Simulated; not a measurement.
# CaWO4: the structure under pressure, part 3 of 3

The task, for CaWO4: follow the structure under pressure.

DFT PBE, scalar-relativistic, plane waves, PAW. The steps go on from the part before.

## (4) Relaxing cell and atoms: 6 GPa

Contents of input.yaml:

```yaml
crystal:
  lattice:
    - [3.5857185272, -5.4255, 0.0]
    - [3.5857185272, 5.4255, 0.0]
    - [-3.5772265054, 0.0, 3.5914080149]
  atoms:
    - { symbol: Ca, position: [0.39, 0.61, 0.75] }
    - { symbol: Ca, position: [0.61, 0.39, 0.25] }
    - { symbol: W, position: [0.8675, 0.1325, 0.75] }
    - { symbol: W, position: [0.1325, 0.8675, 0.25] }
    - { symbol: O, position: [0.2737, 0.2105, 0.3112] }
    - { symbol: O, position: [0.7895, 0.7263, 0.1888] }
    - { symbol: O, position: [0.7263, 0.7895, 0.6888] }
    - { symbol: O, position: [0.2105, 0.2737, 0.8112] }
    - { symbol: O, position: [0.6444, 0.083, 0.3787] }
    - { symbol: O, position: [0.917, 0.3556, 0.1213] }
    - { symbol: O, position: [0.3556, 0.917, 0.6213] }
    - { symbol: O, position: [0.083, 0.6444, 0.8787] }
scf:
  occupations: { method: fixed }
output:
  forces: true
  stress: true
  eigenvalues: true
kpoints:
  mp_grid: { grid: [6, 6, 6] }
hamiltonian:
  xc: pbe
relax:
  f_tol: 0.005
  max_steps: 60
  cell: { stress_tol: 0.03, p_target: 6.0 }
```

Run with:

```console
> dft run input.yaml --threads 8 --pin off --max-ram 16384MiB --backend cpu --events-out ev --progress --plain --runs-dir out
```

The log of the run:

```text
Warning: RAYON_NUM_THREADS=8 ignored (pool sized by the plan → 8); use --threads N
Engine: dft, aarch64-unknown-linux-gnu
Pseudopotentials: kind: paw
Pseudopotential: Ca, paw, valence charge 10, recommended cutoff 420 eV (normal), Ca.paw
Pseudopotential: W, paw, valence charge 14, recommended cutoff 420 eV (normal), W.paw
Pseudopotential: O, paw, valence charge 6, recommended cutoff 420 eV (normal), O.paw
Functional definition: PBE
  parameter kappa = 0.804
  parameter beta = 0.06672455060314922
  exchange = pbe_x(kappa = kappa, mu = beta*pi^2/3)
  correlation = pbe_c(beta = beta)
Crystal: 12 atoms, lattice volume = 139.737 Å³
Basis set: ecut = 420 eV, 2733 PW (Γ), exchange–correlation on 90×90×72 points (8 copies of the dense FFT grid, shifted against one another)
Bands: 60, of which v1, the nominal top of the filled ones, is band 48 counted from 1 (47 counted from 0)
Symmetry: 4 space group operations
Space group: C2/c (ITA 15), of the structure as read, at distance tolerance 5.2e-5 Å
k-points: 68 of 216
Non-local potential: Ca, projectors of the file, l = 0: 3, l = 1: 2, l = 2: 2
Non-local potential: W, projectors of the file, l = 0: 3, l = 1: 2, l = 2: 2, l = 3: 1
Non-local potential: O, projectors of the file, l = 0: 2, l = 1: 2, l = 2: 1
PAW form: soft (Blöchl's): semilocal exchange-correlation on the pseudo side does not see the compensation charge
PAW one-centre angular grid: Ca, 110 points (default); XC on 64 Gauss nodes
PAW one-centre angular grid: W, 590 points (default); XC on 64 Gauss nodes
PAW one-centre angular grid: O, 110 points (default); XC on 64 Gauss nodes
Initial density: superposition of atomic densities (neutral atoms: chi_scale 0, normalization atom), corrected by the library's trained network
Initial wavefunctions: pseudopotential atomic-orbital guess
Functional: x = pbe(κ = 0.804, μ = 0.2195149727645171), c = pbe(β = 0.06672455060314922)
SCF iter   1: F=—  HF=-28952.002347 eV  |F-HF|=—  |Δ(HF+E_count)|=         —  Δρ=3.66e-3  dr2=1.92e-2  ethr=1.77e-3  ⟨swp⟩=5.0  Hψ=14716  notcnv=0  defer=666
preconditioner: auto → Resta (q_TF=auto, 2.563 Å⁻¹)  ε∞=4.6  [insulator: Δε(μ)=3.572 eV  Ē_g=14.351 eV  n_scr=36 (ndim 8)  ℏωp=27.4 eV  f_vac=0.031  ε∞_Penn≈4.6]
SCF iter   2: F=—  HF=-28951.999929 eV  |F-HF|=—  |Δ(HF+E_count)|=   2.42e-3  Δρ=1.99e-3  dr2=2.75e-3  ethr=2.00e-5  ⟨swp⟩=2.0  Hψ=6285  notcnv=0  defer=680
SCF iter   3: F=—  HF=-28952.000059 eV  |F-HF|=—  |Δ(HF+E_count)|=   1.29e-4  Δρ=8.45e-4  dr2=1.03e-3  ethr=2.86e-6  ⟨swp⟩=2.0  Hψ=5399  notcnv=0  defer=680
SCF iter   4: F=—  HF=-28952.000153 eV  |F-HF|=—  |Δ(HF+E_count)|=   9.41e-5  Δρ=1.96e-4  dr2=4.63e-5  ethr=1.07e-6  ⟨swp⟩=2.0  Hψ=5301  notcnv=0  defer=679
SCF iter   5: F=—  HF=-28951.999894 eV  |F-HF|=—  |Δ(HF+E_count)|=   2.59e-4  Δρ=1.30e-4  dr2=2.32e-5  ethr=4.82e-8  ⟨swp⟩=2.0  Hψ=5508  notcnv=0  defer=528
SCF iter   6: F=—  HF=-28951.999893 eV  |F-HF|=—  |Δ(HF+E_count)|=   4.33e-7  Δρ=2.81e-5  dr2=1.19e-6  ethr=2.42e-8  ⟨swp⟩=2.0  Hψ=5435  notcnv=0  defer=528
SCF iter   7: F=—  HF=-28951.999894 eV  |F-HF|=—  |Δ(HF+E_count)|=   7.66e-7  Δρ=8.68e-6  dr2=1.07e-7  ethr=1.24e-9  ⟨swp⟩=2.0  Hψ=5155  notcnv=0  defer=528
SCF iter   8: F=-28951.999894 eV  HF=-28951.999894 eV  |F-HF|=1.07e-8  |Δ(HF+E_count)|=   1.43e-7  Δρ=2.41e-6  dr2=7.53e-9  ethr=1.04e-10  ⟨swp⟩=13.5  Hψ=22570  notcnv=0
SCF 1 converged in 8 iterations: F = -28951.999894 eV  dr2 = 7.53e-9
relax step   1: F+E_penalty+E_count = -28951.99989420 eV  Δ(F+E_penalty+E_count) = +0.000e0 eV  max|allowed force component| = 1.056e1 eV/Å  Δτ_max = 0.0000 Å  P = +25.763 GPa  Ω = 139.737 Å³  (8 SCF iters, dr2 threshold 1.00e-7 eV, accepted)
Crystal: 12 atoms, lattice volume = 151.693 Å³
Basis set: ecut = 420 eV, 2963 PW (Γ), exchange–correlation on 90×90×72 points (8 copies of the dense FFT grid, shifted against one another)
Initial density: handed on by an earlier stage of this run
Initial wavefunctions: those handed on with the density
iter 1 solved again at ethr=1.44e-3 eV; its pass at ethr=3.10e-3 eV (dr2=1.38e0 eV) is discarded
SCF iter   1: F=—  HF=-28954.728476 eV  |F-HF|=—  |Δ(HF+E_count)|=         —  Δρ=3.09e-2  dr2=1.39e0  ethr=1.44e-3  ⟨swp⟩=1.0  Hψ=18894  notcnv=0  defer=541
preconditioner: auto → Resta (q_TF=auto, 2.528 Å⁻¹)  ε∞=4.6  [insulator: Δε(μ)=3.663 eV  Ē_g=13.778 eV  n_scr=36 (ndim 8)  ℏωp=26.3 eV  f_vac=0.058  ε∞_Penn≈4.6]
SCF iter   2: F=—  HF=-28954.473212 eV  |F-HF|=—  |Δ(HF+E_count)|=   2.55e-1  Δρ=1.63e-2  dr2=3.15e-1  ethr=1.44e-3  ⟨swp⟩=2.0  Hψ=5383  notcnv=0  defer=600
SCF iter   3: F=—  HF=-28954.414539 eV  |F-HF|=—  |Δ(HF+E_count)|=   5.87e-2  Δρ=7.89e-3  dr2=1.14e-1  ethr=3.28e-4  ⟨swp⟩=2.6  Hψ=6396  notcnv=0  defer=663
SCF iter   4: F=—  HF=-28954.390683 eV  |F-HF|=—  |Δ(HF+E_count)|=   2.39e-2  Δρ=1.49e-3  dr2=3.29e-3  ethr=1.19e-4  ⟨swp⟩=2.1  Hψ=5313  notcnv=0  defer=673
SCF iter   5: F=—  HF=-28954.392075 eV  |F-HF|=—  |Δ(HF+E_count)|=   1.39e-3  Δρ=6.20e-4  dr2=5.12e-4  ethr=3.42e-6  ⟨swp⟩=2.0  Hψ=5852  notcnv=0  defer=680
SCF iter   6: F=—  HF=-28954.391964 eV  |F-HF|=—  |Δ(HF+E_count)|=   1.11e-4  Δρ=4.87e-4  dr2=3.65e-4  ethr=5.33e-7  ⟨swp⟩=2.0  Hψ=6249  notcnv=0  defer=679
SCF iter   7: F=—  HF=-28954.391942 eV  |F-HF|=—  |Δ(HF+E_count)|=   2.18e-5  Δρ=1.47e-4  dr2=3.30e-5  ethr=3.80e-7  ⟨swp⟩=2.1  Hψ=4957  notcnv=0  defer=673
SCF iter   8: F=—  HF=-28954.391952 eV  |F-HF|=—  |Δ(HF+E_count)|=   1.01e-5  Δρ=3.26e-5  dr2=1.81e-6  ethr=3.44e-8  ⟨swp⟩=2.0  Hψ=5186  notcnv=0  defer=673
SCF iter   9: F=-28954.391954 eV  HF=-28954.391954 eV  |F-HF|=6.67e-8  |Δ(HF+E_count)|=   1.89e-6  Δρ=4.66e-6  dr2=4.23e-8  ethr=1.25e-9  ⟨swp⟩=14.8  Hψ=23724  notcnv=0
SCF 2 converged in 9 iterations: F = -28954.391954 eV  dr2 = 4.23e-8
relax step   2: F+E_penalty+E_count = -28954.39195400 eV  Δ(F+E_penalty+E_count) = -2.392e0 eV  max|allowed force component| = 1.026e0 eV/Å  Δτ_max = 0.1641 Å  P = +5.341 GPa  Ω = 151.693 Å³  energy of the carried Pulay correction = -4.896e-2 eV  (9 SCF iters, dr2 threshold 1.20e-6 eV, accepted)
Crystal: 12 atoms, lattice volume = 150.677 Å³
Basis set: ecut = 420 eV, 2951 PW (Γ), exchange–correlation on 90×90×72 points (8 copies of the dense FFT grid, shifted against one another)
iter 1 solved again at ethr=1.67e-4 eV; its pass at ethr=3.10e-3 eV (dr2=1.60e-1 eV) is discarded
SCF iter   1: F=—  HF=-28954.659945 eV  |F-HF|=—  |Δ(HF+E_count)|=         —  Δρ=8.38e-3  dr2=1.60e-1  ethr=1.67e-4  ⟨swp⟩=1.0  Hψ=17274  notcnv=0  defer=544
preconditioner: auto → Resta (q_TF=auto, 2.531 Å⁻¹)  ε∞=4.6  [insulator: Δε(μ)=3.978 eV  Ē_g=13.917 eV  n_scr=36 (ndim 8)  ℏωp=26.4 eV  f_vac=0.037  ε∞_Penn≈4.6]
SCF iter   2: F=—  HF=-28954.632021 eV  |F-HF|=—  |Δ(HF+E_count)|=   2.79e-2  Δρ=4.82e-3  dr2=2.70e-2  ethr=1.67e-4  ⟨swp⟩=2.0  Hψ=5158  notcnv=0  defer=678
SCF iter   3: F=—  HF=-28954.626308 eV  |F-HF|=—  |Δ(HF+E_count)|=   5.71e-3  Δρ=2.10e-3  dr2=1.07e-2  ethr=2.81e-5  ⟨swp⟩=2.0  Hψ=5455  notcnv=0  defer=678
SCF iter   4: F=—  HF=-28954.623865 eV  |F-HF|=—  |Δ(HF+E_count)|=   2.44e-3  Δρ=4.63e-4  dr2=2.74e-4  ethr=1.11e-5  ⟨swp⟩=2.0  Hψ=6252  notcnv=0  defer=680
SCF iter   5: F=—  HF=-28954.623679 eV  |F-HF|=—  |Δ(HF+E_count)|=   1.86e-4  Δρ=3.24e-4  dr2=1.55e-4  ethr=2.85e-7  ⟨swp⟩=2.0  Hψ=5546  notcnv=0  defer=583
SCF iter   6: F=—  HF=-28954.623663 eV  |F-HF|=—  |Δ(HF+E_count)|=   1.56e-5  Δρ=8.33e-5  dr2=6.90e-6  ethr=1.62e-7  ⟨swp⟩=2.0  Hψ=5207  notcnv=0  defer=560
SCF iter   7: F=-28954.623670 eV  HF=-28954.623669 eV  |F-HF|=4.43e-7  |Δ(HF+E_count)|=   6.09e-6  Δρ=1.58e-5  dr2=3.10e-7  ethr=1.25e-9  ⟨swp⟩=13.6  Hψ=23339  notcnv=0
SCF 3 converged in 7 iterations: F = -28954.623670 eV  dr2 = 3.10e-7
relax step   3: F+E_penalty+E_count = -28954.62366979 eV  Δ(F+E_penalty+E_count) = -2.317e-1 eV  max|allowed force component| = 7.888e-1 eV/Å  Δτ_max = 0.0525 Å  P = +4.777 GPa  Ω = 150.677 Å³  energy of the carried Pulay correction = -4.495e-2 eV  (7 SCF iters, dr2 threshold 1.20e-6 eV, accepted)
[... from here on, the SCF cycles and remarks between the steps are left out ...]
relax step   4: F+E_penalty+E_count = -28954.70493462 eV  Δ(F+E_penalty+E_count) = -8.126e-2 eV  max|allowed force component| = 4.633e-1 eV/Å  Δτ_max = 0.0832 Å  P = +8.859 GPa  Ω = 149.665 Å³  energy of the carried Pulay correction = -4.094e-2 eV  (7 SCF iters, dr2 threshold 1.20e-6 eV, accepted)
relax step   5: F+E_penalty+E_count = -28954.74178549 eV  Δ(F+E_penalty+E_count) = -3.685e-2 eV  max|allowed force component| = 1.093e-1 eV/Å  Δτ_max = 0.0255 Å  P = +5.631 GPa  Ω = 149.978 Å³  energy of the carried Pulay correction = -4.218e-2 eV  (6 SCF iters, dr2 threshold 1.20e-6 eV, accepted)
relax step   6: F+E_penalty+E_count = -28954.74617106 eV  Δ(F+E_penalty+E_count) = -4.386e-3 eV  max|allowed force component| = 9.577e-3 eV/Å  Δτ_max = 0.0150 Å  P = +6.037 GPa  Ω = 150.052 Å³  energy of the carried Pulay correction = -4.248e-2 eV  (7 SCF iters, dr2 threshold 8.95e-7 eV, accepted)
relax step   7: F+E_penalty+E_count = -28954.74822278 eV  Δ(F+E_penalty+E_count) = -2.052e-3 eV  max|allowed force component| = 7.729e-4 eV/Å  Δτ_max = 0.0037 Å  P = +5.991 GPa  Ω = 150.107 Å³  energy of the carried Pulay correction = -4.269e-2 eV  (5 SCF iters, dr2 threshold 3.52e-8 eV, accepted)
relax step   8: F+E_penalty+E_count = -28954.81176031 eV  Δ(F+E_penalty+E_count) = -6.354e-2 eV  max|allowed force component| = 8.422e-4 eV/Å  Δτ_max = 0.0000 Å  P = +6.669 GPa  Ω = 150.107 Å³  stress off target by 7.26e-1 GPa  SCF on the basis re-selected at this cell (its energy is not comparable with the rows above)  (8 SCF iters)
relax step   9: F+E_penalty+E_count = -28954.83786106 eV  Δ(F+E_penalty+E_count) = -2.610e-2 eV  max|allowed force component| = 4.132e-3 eV/Å  Δτ_max = 0.0032 Å  P = +6.147 GPa  Ω = 150.831 Å³  energy of the carried Pulay correction = -2.887e-3 eV  (6 SCF iters, dr2 threshold 1.20e-6 eV, accepted)
relax step  10: F+E_penalty+E_count = -28954.84686889 eV  Δ(F+E_penalty+E_count) = -9.008e-3 eV  max|allowed force component| = 9.072e-4 eV/Å  Δτ_max = 0.0028 Å  P = +5.993 GPa  Ω = 151.095 Å³  energy of the carried Pulay correction = -3.963e-3 eV  (6 SCF iters, dr2 threshold 1.02e-7 eV, accepted)
iter 1 solved again at ethr=1.91e-8 eV; its pass at ethr=3.10e-3 eV (dr2=1.84e-5 eV) is discarded
SCF iter   1: F=—  HF=-28954.850793 eV  |F-HF|=—  |Δ(HF+E_count)|=         —  Δρ=1.00e-4  dr2=1.01e-6  ethr=1.91e-8  ⟨swp⟩=4.0  Hψ=26864  notcnv=0  defer=680
preconditioner: auto → Resta (q_TF=auto, 2.530 Å⁻¹)  ε∞=4.5  [insulator: Δε(μ)=4.080 eV  Ē_g=13.978 eV  n_scr=36 (ndim 8)  ℏωp=26.3 eV  f_vac=0.036  ε∞_Penn≈4.5]
SCF iter   2: F=—  HF=-28954.850847 eV  |F-HF|=—  |Δ(HF+E_count)|=   5.39e-5  Δρ=5.00e-5  dr2=3.46e-7  ethr=1.05e-9  ⟨swp⟩=2.0  Hψ=5712  notcnv=0  defer=638
SCF iter   3: F=—  HF=-28954.850881 eV  |F-HF|=—  |Δ(HF+E_count)|=   3.38e-5  Δρ=2.12e-5  dr2=5.49e-8  ethr=3.60e-10  ⟨swp⟩=2.0  Hψ=4734  notcnv=0  defer=638
SCF iter   4: F=—  HF=-28954.850888 eV  |F-HF|=—  |Δ(HF+E_count)|=   6.84e-6  Δρ=1.28e-6  dr2=8.94e-10  ethr=5.72e-11  ⟨swp⟩=2.0  Hψ=5589  notcnv=0  defer=638
SCF iter   5: F=—  HF=-28954.850888 eV  |F-HF|=—  |Δ(HF+E_count)|=   7.37e-9  Δρ=3.03e-7  dr2=1.31e-10  ethr=1.00e-12  ⟨swp⟩=2.0  Hψ=5432  notcnv=0  defer=638
SCF iter   6: F=-28954.850888 eV  HF=-28954.850888 eV  |F-HF|=7.28e-12  |Δ(HF+E_count)|=  8.80e-10  Δρ=6.52e-8  dr2=6.40e-12  ethr=1.00e-12  ⟨swp⟩=13.9  Hψ=23443  notcnv=0
SCF 11 converged in 6 iterations: F = -28954.850888 eV  dr2 = 6.40e-12
relax step  11: F+E_penalty+E_count = -28954.85088807 eV  Δ(F+E_penalty+E_count) = -4.019e-3 eV  max|allowed force component| = 8.485e-4 eV/Å  Δτ_max = 0.0000 Å  P = +6.011 GPa  Ω = 151.095 Å³  stress off target by 1.18e-2 GPa  SCF on the basis re-selected at this cell (its energy is not comparable with the rows above)  (6 SCF iters)
basis re-selected at this cell: Δ(F+E_penalty+E_count) = -4.019e-3 eV, ΔP = +0.018 GPa vs the last step (what re-selecting the basis moved, of the pressure what is left beyond the Pulay correction that the steps carried, after the strain that the cell walked since its last selection, with what the two solves' SCF thresholds leave and, on support functions, any second-order correction that the steps lacked; it is no measure of the basis error at this ecutwfc). This SCF's stress stands 1.18e-2 GPa from its target on what of the cell is left free (relax.cell.stress_tol is 3.00e-2 GPa) and its largest allowed force component is 8.48e-4 eV/Å (relax.f_tol is 5.00e-3 eV/Å): within both
SCF converged after 6 iterations
Free energy (F): -28954.850888 eV
Harris-Foulkes:  -28954.850888 eV  (|F-HF|=7.28e-12)
Internal energy: -28954.850888 eV  (E = F + TS)
E sigma→0 (E₀):  -28954.850888 eV
Fermi energy:    7.780665 eV
--- Per-component energies (eV) ---
  E_band       = -750.933395
  E_kinetic    = 2857.291583
  E_local      = -6212.971833  (includes V_loc(G=0)·N_el)
  E_nonlocal   = 510.192583
  E_hartree    = 2165.174765
  E_xc         = -1398.945344
  E_vxc        = -1572.926736  (∫ρ·V_xc dr)
  E_paw        = -20105.297285  (= ΣΔE_a)
  E_vpaw       = -662.888112  (= ΣTr[D̂ρ^β])
  E_aug_tail   = 0.019507  (compensation charges beyond the density's cutoff)
  E_ewald      = -6770.314865
  E_smearing   = -0.000000  (= −TS)
  E_closure    = -0.000000  (closes the sum)
  Σ components = -28954.850888   (vs F -28954.850888, Δ=0.00e0)
--- Forces (eV/Å), atoms counted from 1 ---
  atom   1  Ca     0.00000000     0.00017529     0.00000000
  atom   2  Ca     0.00000000    -0.00017529     0.00000000
  atom   3  W      0.00000000     0.00004244     0.00000000
  atom   4  W      0.00000000    -0.00004244     0.00000000
  atom   5  O      0.00056674    -0.00069599     0.00057068
  atom   6  O     -0.00056674    -0.00069599    -0.00057068
  atom   7  O     -0.00056674     0.00069599    -0.00057068
  atom   8  O      0.00056674     0.00069599     0.00057068
  atom   9  O      0.00034989    -0.00084847    -0.00050248
  atom  10  O     -0.00034989    -0.00084847     0.00050248
  atom  11  O     -0.00034989     0.00084847     0.00050248
  atom  12  O      0.00034989     0.00084847    -0.00050248
  max |Σ_I F_I| component: 2.17e-19 eV/Å
--- Stress (GPa, compression-positive) ---
        6.010769       0.000000      -0.000872
        0.000000       6.011127       0.000000
       -0.000872       0.000000       6.011103
  P = ⅓ Tr σ = 6.0110 GPa (60.110 kbar)
--- Band table (eV; the first three rows and the last of 68) ---
  k-point 0: bands = ["-65.8251", "-65.8241", "-30.2692", "-30.2599", "-30.2598", "-30.2514", "-30.2513", "-30.2356", "-29.5829", "-29.5631", "-11.0396", "-10.8249", "-10.8249", "-10.8245", "-10.8245", "-10.6127", "-9.6614", "-8.4489", "-8.4168", "-8.2224", "-8.2224", "-8.1921", "-8.1243", "-8.1242", "3.0508", "3.3363", "3.4090", "3.4091", "3.5387", "3.8186", "4.1180", "4.5752", "4.7575", "4.7576", "4.8993", "5.1683", "5.7911", "5.7912", "6.1735", "6.5001", "6.5002", "6.5266", "6.6191", "6.6192", "7.1585", "7.4306", "7.7805", "7.7807", "11.8610", "12.3142", "12.5411", "12.5963", "13.9475", "14.0528", "14.0533", "14.3369", "14.3374", "14.4139", "15.0500", "15.4522"]
  k-point 1: bands = ["-65.8250", "-65.8242", "-30.2691", "-30.2610", "-30.2595", "-30.2527", "-30.2498", "-30.2362", "-29.5807", "-29.5642", "-11.0415", "-10.8928", "-10.8627", "-10.8355", "-10.7948", "-10.6058", "-9.4193", "-8.5531", "-8.3470", "-8.3321", "-8.2888", "-8.1885", "-8.1102", "-8.1096", "3.0965", "3.1557", "3.4211", "3.6209", "3.7814", "3.9778", "4.1756", "4.5259", "4.5304", "4.6348", "4.8447", "5.2358", "5.6592", "5.8807", "6.0579", "6.3641", "6.5793", "6.5797", "6.7185", "6.7278", "7.2451", "7.3489", "7.5206", "7.6816", "11.9408", "12.3722", "12.4845", "12.6410", "13.7995", "13.9173", "14.2501", "14.3078", "14.5204", "14.6372", "15.2667", "15.5846"]
  k-point 2: bands = ["-65.8248", "-65.8243", "-30.2683", "-30.2637", "-30.2580", "-30.2547", "-30.2461", "-30.2382", "-29.5766", "-29.5678", "-11.0280", "-10.9302", "-10.9192", "-10.8400", "-10.7282", "-10.6132", "-9.0169", "-8.8072", "-8.5759", "-8.3342", "-8.3258", "-8.2068", "-8.0699", "-8.0306", "3.1503", "3.3466", "3.4143", "3.7486", "3.8373", "4.0373", "4.3487", "4.4956", "4.5575", "4.6017", "4.8204", "5.1664", "5.7748", "5.9327", "5.9687", "6.2074", "6.5084", "6.6519", "6.6893", "6.8745", "6.9797", "7.1944", "7.4077", "7.4980", "12.0155", "12.2214", "12.4979", "12.6495", "13.5581", "13.8728", "14.2257", "14.5284", "14.7169", "14.9886", "15.5011", "15.7464"]
  k-point 67: bands = ["-65.8246", "-65.8246", "-30.2665", "-30.2665", "-30.2562", "-30.2562", "-30.2418", "-30.2418", "-29.5724", "-29.5724", "-10.9888", "-10.9888", "-10.8604", "-10.8604", "-10.6580", "-10.6580", "-8.9470", "-8.9470", "-8.4871", "-8.4871", "-8.2728", "-8.2728", "-8.0118", "-8.0118", "3.2449", "3.2449", "3.5921", "3.5921", "4.0197", "4.0197", "4.4290", "4.4290", "4.7207", "4.7207", "5.0152", "5.0152", "5.7252", "5.7252", "6.1176", "6.1176", "6.5518", "6.5518", "6.6727", "6.6727", "7.1680", "7.1680", "7.3385", "7.3385", "12.0398", "12.0398", "12.5806", "12.5806", "13.8244", "13.8244", "14.2346", "14.2346", "14.7712", "14.7712", "15.6899", "15.6899"]
--- Relaxed structure (9 steps of the walk, 9 accepted, 2 SCFs on fresh bases) ---
  F+E_penalty+E_count = -28954.85088807 eV   max|allowed force component| = 8.485e-4 eV/Å   (the final SCF, on the basis selected at the relaxed cell)
  cell:  # Å, volume = 151.0949 Å³
    - [3.6747210448896372, -5.594784398962215, -0.004262685948596041]
    - [3.6747210448896372, 5.594784398962215, -0.004262685948596041]
    - [-3.6702876888911824, 0.0, 3.6788739062611695]
  atoms:
    - { symbol: Ca, position: [0.37500183169630247, 0.6249981683036976, 0.7500000000000001] }
    - { symbol: Ca, position: [0.6249981683036975, 0.3750018316963024, 0.25000000000000006] }
    - { symbol: W, position: [0.8750048617887657, 0.12499513821123431, 0.7500000000000001] }
    - { symbol: W, position: [0.12499513821123429, 0.8750048617887657, 0.25000000000000006] }
    - { symbol: O, position: [0.28001912135517004, 0.205074909783441, 0.33396303219439777] }
    - { symbol: O, position: [0.794925090216559, 0.7199808786448298, 0.1660369678056022] }
    - { symbol: O, position: [0.7199808786448298, 0.794925090216559, 0.6660369678056023] }
    - { symbol: O, position: [0.2050749097834411, 0.28001912135517015, 0.833963032194398] }
    - { symbol: O, position: [0.628905630858887, 0.053960221364879574, 0.348879670682173] }
    - { symbol: O, position: [0.9460397786351202, 0.3710943691411128, 0.15112032931782707] }
    - { symbol: O, position: [0.3710943691411131, 0.9460397786351205, 0.6511203293178272] }
    - { symbol: O, position: [0.053960221364879546, 0.628905630858887, 0.8488796706821732] }
```

Run time: 49 s. Hardware: 8 threads of Arm Neoverse V2, shared host; peak memory 1 GiB.

The steps of the relaxation:

| step | energy from step 1 (eV/cell) | largest force component (eV/Å) | pressure (GPa) | volume (Å³) |
| --- | --- | --- | --- | --- |
| 1 | 0.0000 | 10.5648 | 25.76 | 139.74 |
| 2 | -2.3921 | 1.0258 | 5.34 | 151.69 |
| 3 | -2.6238 | 0.7888 | 4.78 | 150.68 |
| 4 | -2.7050 | 0.4633 | 8.86 | 149.67 |
| 5 | -2.7419 | 0.1093 | 5.63 | 149.98 |
| 6 | -2.7463 | 0.0096 | 6.04 | 150.05 |
| 7 | -2.7483 | 0.0008 | 5.99 | 150.11 |
| 8 | -2.8119 | 0.0008 | 6.67 | 150.11 |
| 9 | -2.8380 | 0.0041 | 6.15 | 150.83 |
| 10 | -2.8470 | 0.0009 | 5.99 | 151.09 |
| 11 | -2.8510 | 0.0008 | 6.01 | 151.09 |

Step 1 is the start. Steps 8, 11 each repeat the geometry before them on a plane-wave basis chosen anew, so the energy can jump there without any move.

Lengths and angles in the start's conventional setting:

«Before» is this run's own start.

|  | before | after | change |
| --- | --- | --- | --- |
| a (Å) | 7.171 | 7.349 | +2.5 % |
| b (Å) | 10.851 | 11.190 | +3.1 % |
| c (Å) | 5.069 | 5.197 | +2.5 % |
| β (°) | 134.89 | 135.00 | +0.1 % |
| volume (Å³/atom) | 11.64 | 12.59 | +8.1 % |
| shortest distance (Å) | 1.670 | 1.796 | +7.6 % |
| space group (0.01 Å) | C2/c | I4_1/a | changed |

## (5) The runs side by side

This closing draws on all 3 parts.

| step | volume (Å³/atom) | pressure (GPa) | energy above the lowest (meV/atom) | gap on the mesh (eV) | time |
| --- | --- | --- | --- | --- | --- |
| 2 | 12.13 | 10.0 | 22.8 | 4.06 | 70 s |
| 3 | 12.35 | 8.0 | 10.5 | 4.07 | 52 s |
| 4 | 12.59 | 6.0 | 0.0 | 4.08 | 49 s |

In words: From 6 to 10 GPa the volume falls by 3.6 %, and the gap on the mesh goes from 4.08 eV to 4.06 eV. Spin-orbit coupling is left out, which matters for the bands of W.

These are semilocal Kohn-Sham gaps, which aren't the measured quantity. Such gaps usually fall short of the measured ones.
